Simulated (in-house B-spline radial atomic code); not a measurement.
**Es⁵⁵⁺: excited configurations**

How much energy does it take to promote electrons of Es⁵⁵⁺ to other shells? Each configuration is solved by itself and compared with the reference.

Method: Dirac-Hartree-Fock, average of configuration, Fermi nucleus, basis-set limit. Code: in-house B-spline radial atomic code version 1.

## 1. The atom as given

| Property | Result |
| --- | --- |
| element | einsteinium (Z = 99) |
| charge | +55 |
| electrons | 44 |
| configuration | [Kr] 4d8 |
| Hamiltonian | Dirac-Coulomb |
| nucleus | Fermi, rms radius 5.850 fm |

Outer shells as boxes (Hund's rule):

[Kr] 4d8
```
[Kr] core
4d [↑↓][↑↓][↑↓][↑ ][↑ ]
```

The boxes draw the filling by Hund's rule, which heavy ions in jj coupling don't follow; these runs average over all states of the configuration.

Settings, as recorded:

```ini
Z = 99
electrons = 44.0
configuration = [Kr] 4d8
hamiltonian = dirac
method = hf
spin_polarised = False
nucleus = fermi
rms_radius = 5.850476623640732
mass_number = 252
atomic_mass = 252.082979173
speed_of_light = 137.035999084
```

This reference run was done before. Its total energy is -31718.835801 hartree, and its levels are (the highest eight at most):

```csv
orbital,occupation,energy (eV),<r> (bohr)
3p3/2,4,-8143.40,0.1409
3d3/2,4,-7515.67,0.1211
3d5/2,6,-7256.31,0.1266
4s1/2,2,-4455.15,0.2667
4p1/2,2,-4262.43,0.2620
4p3/2,4,-3829.56,0.2907
4d3/2,3.2,-3540.68,0.2786
4d5/2,4.8,-3457.36,0.2865
```

## 2. Run with [Ar] 3d10 4s2 4p5 4d8 8p1

Changes to the settings of step 1:

```diff
@@ -2,3 +2,3 @@
 electrons = 44.0
-configuration = [Kr] 4d8
+configuration = [Ar] 3d10 4s2 4p5 4d8 8p1
 hamiltonian = dirac
```

Main fields of the result record, rounded:

```text
{
  "status": "converged",
  "iterations": 8,
  "energy [hartree]": {"total": -31601.9051248, "kinetic": 40951.7713571, "nuclear": -78364.7349968, "coulomb": 6216.66936489, "exact_exchange": -405.610849916},
  "breit [hartree]": {"gaunt": 53.40483, "retardation": -5.480153, "frequency_dependence": -1.431631},
  "qed [hartree]": {"self_energy": 46.93516, "uehling": -13.1971, "wichmann_kroll": 0.7591017},
  "recoil [hartree]": 0.03943182,
  "total_with_corrections [hartree]": -31520.8754838,
  "orbitals [hartree, bohr; first row names the columns]": [
    ["name", "occ", "eps", "<r>"],
    ["1s1/2", 2.0, -5235.7942, 0.012201],
    ["2s1/2", 2.0, -1102.2982, 0.050278],
    ["2p1/2", 2.0, -1068.5987, 0.040296],
    ["2p3/2", 4.0, -864.3335, 0.051473],
    ["3s1/2", 2.0, -366.6253, 0.1302],
    ["3p1/2", 2.0, -351.45994, 0.12184],
    ["3p3/2", 4.0, -301.96681, 0.1409],
    ["3d3/2", 4.0, -279.01188, 0.12096],
    ["3d5/2", 6.0, -269.45831, 0.12645],
    ["4s1/2", 2.0, -165.65278, 0.26587],
    ["4p1/2", 1.6667, -158.79968, 0.26102],
    ["4p3/2", 3.3333, -142.78498, 0.28943],
    ["4d3/2", 3.2, -132.14443, 0.27731],
    ["4d5/2", 4.8, -129.05482, 0.28506],
    ["8p1/2", 0.33333, -29.928317, 1.3883],
    ["8p3/2", 0.66667, -28.60871, 1.4531]
  ],
  "sum_r [bohr^k]": {"-1": 791.8318, "1": 8.340365, "2": 3.991717},
  "energy_minus_base [hartree]": 116.930676,
  "energy_minus_base_with_corrections [hartree]": 116.706556
}
```

It took 0.61 s on 1 thread, shared host.

energy_minus_base is the energy less that of the reference run.

## 3. Run with [Ar] 3d10 4s2 4p5 4d8 7s1

Changes to the settings of step 2:

```diff
@@ -2,3 +2,3 @@
 electrons = 44.0
-configuration = [Ar] 3d10 4s2 4p5 4d8 8p1
+configuration = [Ar] 3d10 4s2 4p5 4d8 7s1
 hamiltonian = dirac
```

Result record:

```text
{
  "status": "converged",
  "iterations": 8,
  "energy [hartree]": {"total": -31614.2271086, "kinetic": 40969.5171822, "nuclear": -78408.5902223, "coulomb": 6230.56548398, "exact_exchange": -405.719552434},
  "breit [hartree]": {"gaunt": 53.41185, "retardation": -5.480606, "frequency_dependence": -1.430064},
  "qed [hartree]": {"self_energy": 46.96057, "uehling": -13.20506, "wichmann_kroll": 0.7595185},
  "recoil [hartree]": 0.03946885,
  "total_with_corrections [hartree]": -31533.1714313,
  "orbitals [hartree, bohr; first row names the columns]": [
    ["name", "occ", "eps", "<r>"],
    ["1s1/2", 2.0, -5235.4357, 0.012201],
    ["2s1/2", 2.0, -1101.9639, 0.050278],
    ["2p1/2", 2.0, -1068.2519, 0.040296],
    ["2p3/2", 4.0, -863.99083, 0.051474],
    ["3s1/2", 2.0, -366.30776, 0.1302],
    ["3p1/2", 2.0, -351.13152, 0.12185],
    ["3p3/2", 4.0, -301.64224, 0.14091],
    ["3d3/2", 4.0, -278.68398, 0.12097],
    ["3d5/2", 6.0, -269.13144, 0.12645],
    ["4s1/2", 2.0, -165.36037, 0.26588],
    ["4p1/2", 1.6667, -158.49683, 0.26105],
    ["4p3/2", 3.3333, -142.48729, 0.28948],
    ["4d3/2", 3.2, -131.84444, 0.27736],
    ["4d5/2", 4.8, -128.75621, 0.28512],
    ["7s1/2", 1.0, -41.370891, 1.0177]
  ],
  "sum_r [bohr^k]": {"-1": 792.275, "1": 7.927358, "2": 2.858946},
  "energy_minus_base [hartree]": 104.608692,
  "energy_minus_base_with_corrections [hartree]": 104.410608
}
```

Wall time 0.55 s (1 thread, shared host).

## 4. [Kr] 4d7 8s1

Changes to the settings of step 3:

```diff
@@ -2,3 +2,3 @@
 electrons = 44.0
-configuration = [Ar] 3d10 4s2 4p5 4d8 7s1
+configuration = [Kr] 4d7 8s1
 hamiltonian = dirac
```

Result record:

```text
{
  "status": "converged",
  "iterations": 8,
  "energy [hartree]": {"total": -31621.2133308, "kinetic": 40994.9636969, "nuclear": -78428.8244812, "coulomb": 6220.05074548, "exact_exchange": -407.403291934},
  "breit [hartree]": {"gaunt": 53.5392, "retardation": -5.497122, "frequency_dependence": -1.44183},
  "qed [hartree]": {"self_energy": 46.98621, "uehling": -13.20698, "wichmann_kroll": 0.7597232},
  "recoil [hartree]": 0.03944702,
  "total_with_corrections [hartree]": -31540.0346875,
  "orbitals [hartree, bohr; first row names the columns]": [
    ["name", "occ", "eps", "<r>"],
    ["1s1/2", 2.0, -5235.3661, 0.012201],
    ["2s1/2", 2.0, -1102.2291, 0.050281],
    ["2p1/2", 2.0, -1068.4856, 0.040297],
    ["2p3/2", 4.0, -864.27281, 0.051473],
    ["3s1/2", 2.0, -366.62082, 0.13018],
    ["3p1/2", 2.0, -351.4705, 0.12173],
    ["3p3/2", 4.0, -301.96863, 0.14073],
    ["3d3/2", 4.0, -278.97453, 0.12096],
    ["3d5/2", 6.0, -269.4191, 0.12644],
    ["4s1/2", 2.0, -165.80951, 0.26586],
    ["4p1/2", 2.0, -158.70627, 0.26114],
    ["4p3/2", 4.0, -142.6745, 0.28963],
    ["4d3/2", 2.8, -132.21427, 0.27726],
    ["4d5/2", 4.2, -129.12208, 0.28505],
    ["8s1/2", 1.0, -30.600947, 1.3745]
  ],
  "sum_r [bohr^k]": {"-1": 792.4794, "1": 8.281304, "2": 3.806656},
  "energy_minus_base [hartree]": 97.62247,
  "energy_minus_base_with_corrections [hartree]": 97.5473521
}
```

It took 0.52 s on 1 thread, shared host.

## 5. Configuration [Ar] 3d9 4s2 4p6 4d8 5s1

Changes to the settings of step 4:

```diff
@@ -2,3 +2,3 @@
 electrons = 44.0
-configuration = [Kr] 4d7 8s1
+configuration = [Ar] 3d9 4s2 4p6 4d8 5s1
 hamiltonian = dirac
```

Result record:

```text
{
  "status": "converged",
  "iterations": 8,
  "energy [hartree]": {"total": -31540.4584151, "kinetic": 40936.9551453, "nuclear": -78263.5564462, "coulomb": 6187.15096314, "exact_exchange": -401.0080774},
  "breit [hartree]": {"gaunt": 53.31706, "retardation": -5.477142, "frequency_dependence": -1.440071},
  "qed [hartree]": {"self_energy": 47.08005, "uehling": -13.23461, "wichmann_kroll": 0.7612186},
  "recoil [hartree]": 0.03949477,
  "total_with_corrections [hartree]": -31459.4124121,
  "orbitals [hartree, bohr; first row names the columns]": [
    ["name", "occ", "eps", "<r>"],
    ["1s1/2", 2.0, -5237.3828, 0.012201],
    ["2s1/2", 2.0, -1104.2961, 0.050267],
    ["2p1/2", 2.0, -1070.5488, 0.040287],
    ["2p3/2", 4.0, -866.27668, 0.051449],
    ["3s1/2", 2.0, -367.41253, 0.12989],
    ["3p1/2", 2.0, -352.29912, 0.12144],
    ["3p3/2", 4.0, -302.52359, 0.14035],
    ["3d3/2", 3.6, -280.09884, 0.12014],
    ["3d5/2", 5.4, -270.46867, 0.12556],
    ["4s1/2", 2.0, -165.42138, 0.26503],
    ["4p1/2", 2.0, -158.34138, 0.26024],
    ["4p3/2", 4.0, -142.18355, 0.28881],
    ["4d3/2", 3.2, -131.67111, 0.27657],
    ["4d5/2", 4.8, -128.54693, 0.28443],
    ["5s1/2", 1.0, -91.716609, 0.46194]
  ],
  "sum_r [bohr^k]": {"-1": 790.8106, "1": 7.50387, "2": 2.002323},
  "energy_minus_base [hartree]": 178.377386,
  "energy_minus_base_with_corrections [hartree]": 178.169628
}
```

It took 0.54 s on 1 thread, shared host.

Radial density 4πr²n(r) and radial functions P(r) = rR(r):

```
r (bohr)      4πr²n    3d5/2    4d5/2    5s1/2
 0.00113      39.89   0.0001   0.0001   0.2731
 0.00166      61.47   0.0003   0.0002   0.3323
 0.00243      89.66   0.0010   0.0007   0.3886
 0.00356      121.8   0.0030   0.0020   0.4279
 0.00521      149.6   0.0087   0.0057   0.4244
 0.00764      160.9   0.0246   0.0161   0.3407
  0.0112      150.7   0.0669   0.0438   0.1386
  0.0164      139.3   0.1727   0.1127  -0.1837
  0.0241      161.0   0.4181   0.2701  -0.5272
  0.0353      193.9   0.9049   0.5726  -0.6177
  0.0517      171.5   1.6901   1.0192  -0.1597
  0.0758      156.1   2.5669   1.3620   0.6609
   0.111      173.9   2.9054   0.9892   0.7502
   0.163      95.42   2.1681  -0.4976  -0.5513
   0.239      84.24   0.8959  -2.0009  -1.0907
   0.350      50.69   0.1597  -1.7889   0.8639
   0.513      7.484   0.0076  -0.5782   1.7918
   0.752     0.3536  -0.0001  -0.0518   0.5709
    1.10   0.001070   0.0000  -0.0008   0.0326
    1.62  2.424e-08   0.0000   0.0000   0.0002
```

On the record's full grid the radial density has clear maxima near r = 0.0076, 0.035, 0.11, 0.24 bohr.

X-ray form factor of the spherical density:

```csv
sinθ/λ (1/Å),f (electrons)
0,44.000
0.1,43.853
0.2,43.417
0.3,42.706
0.4,41.746
0.6,39.207
0.8,36.102
1,32.748
1.4,26.332
1.8,21.257
2.5,15.844
4,10.165
6,5.816
```

## 6. Configuration [Kr] 4d7 6s1

Changes to the settings of step 5:

```diff
@@ -2,3 +2,3 @@
 electrons = 44.0
-configuration = [Ar] 3d9 4s2 4p6 4d8 5s1
+configuration = [Kr] 4d7 6s1
 hamiltonian = dirac
```

Result record:

```text
{
  "status": "converged",
  "iterations": 8,
  "energy [hartree]": {"total": -31649.6802438, "kinetic": 41031.3719813, "nuclear": -78525.9059851, "coulomb": 6252.56029054, "exact_exchange": -407.706530578},
  "breit [hartree]": {"gaunt": 53.57198, "retardation": -5.501758, "frequency_dependence": -1.441182},
  "qed [hartree]": {"self_energy": 47.01625, "uehling": -13.21578, "wichmann_kroll": 0.7601922},
  "recoil [hartree]": 0.03949099,
  "total_with_corrections [hartree]": -31568.4510475,
  "orbitals [hartree, bohr; first row names the columns]": [
    ["name", "occ", "eps", "<r>"],
    ["1s1/2", 2.0, -5234.4885, 0.012201],
    ["2s1/2", 2.0, -1101.4167, 0.050281],
    ["2p1/2", 2.0, -1067.6529, 0.040298],
    ["2p3/2", 4.0, -863.45337, 0.051474],
    ["3s1/2", 2.0, -365.86889, 0.13019],
    ["3p1/2", 2.0, -350.70346, 0.12175],
    ["3p3/2", 4.0, -301.21331, 0.14075],
    ["3d3/2", 4.0, -278.20596, 0.12098],
    ["3d5/2", 6.0, -268.65396, 0.12646],
    ["4s1/2", 2.0, -165.13775, 0.26591],
    ["4p1/2", 2.0, -158.01915, 0.26123],
    ["4p3/2", 4.0, -142.00264, 0.28977],
    ["4d3/2", 2.8, -131.53245, 0.27742],
    ["4d5/2", 4.2, -128.44444, 0.28522],
    ["6s1/2", 1.0, -59.069324, 0.71436]
  ],
  "sum_r [bohr^k]": {"-1": 793.4602, "1": 7.623406, "2": 2.272713},
  "energy_minus_base [hartree]": 69.155557,
  "energy_minus_base_with_corrections [hartree]": 69.1309922
}
```

Run time: 0.47 s. Hardware: 1 thread, shared host.

## 7. All configurations in order

| net move | configuration | energy above the reference (eV) | with Breit, QED, recoil (eV) | largest <r> (bohr) |
| --- | --- | --- | --- | --- |
| 4d → 6s | [Kr] 4d7 6s1 | 1881.82 | 1881.15 | 0.714 |
| 4d → 8s | [Kr] 4d7 8s1 | 2656.44 | 2654.40 | 1.37 |
| 4p → 7s | [Ar] 3d10 4s2 4p5 4d8 7s1 | 2846.55 | 2841.16 | 1.02 |
| 4p → 8p | [Ar] 3d10 4s2 4p5 4d8 8p1 | 3181.85 | 3175.75 | 1.45 |
| 3d → 5s | [Ar] 3d9 4s2 4p6 4d8 5s1 | 4853.90 | 4848.24 | 0.462 |

Quantum defects of the promoted electron, δ = n − ζ/√(−2ε) with ζ = 56 and ε its orbital energy in hartree:

| promotion | δ |
| --- | --- |
| 4d → 6s | 0.848 |
| 4d → 8s | 0.842 |
| 4p → 7s | 0.844 |
| 4p → 8p | 0.653 |
| 3d → 5s | 0.865 |

What this shows: At the bottom stands 4d → 6s (1881.82 eV), at the top 3d → 5s (4853.90 eV). Koopmans' estimate of the ionisation threshold is 3457.36 eV; 1 configuration exceeds it by over 2 % and could autoionise. Of those tabulated, the defect is largest for 5s (0.87) and least for 8p (0.65); at this charge much of the defect is relativistic. Two partly filled shells share a symmetry and can mix in the average, which may lower the energy, for: 4p → 8p; 3d → 5s. These are averages over configurations, without correlation, not spectroscopic levels.
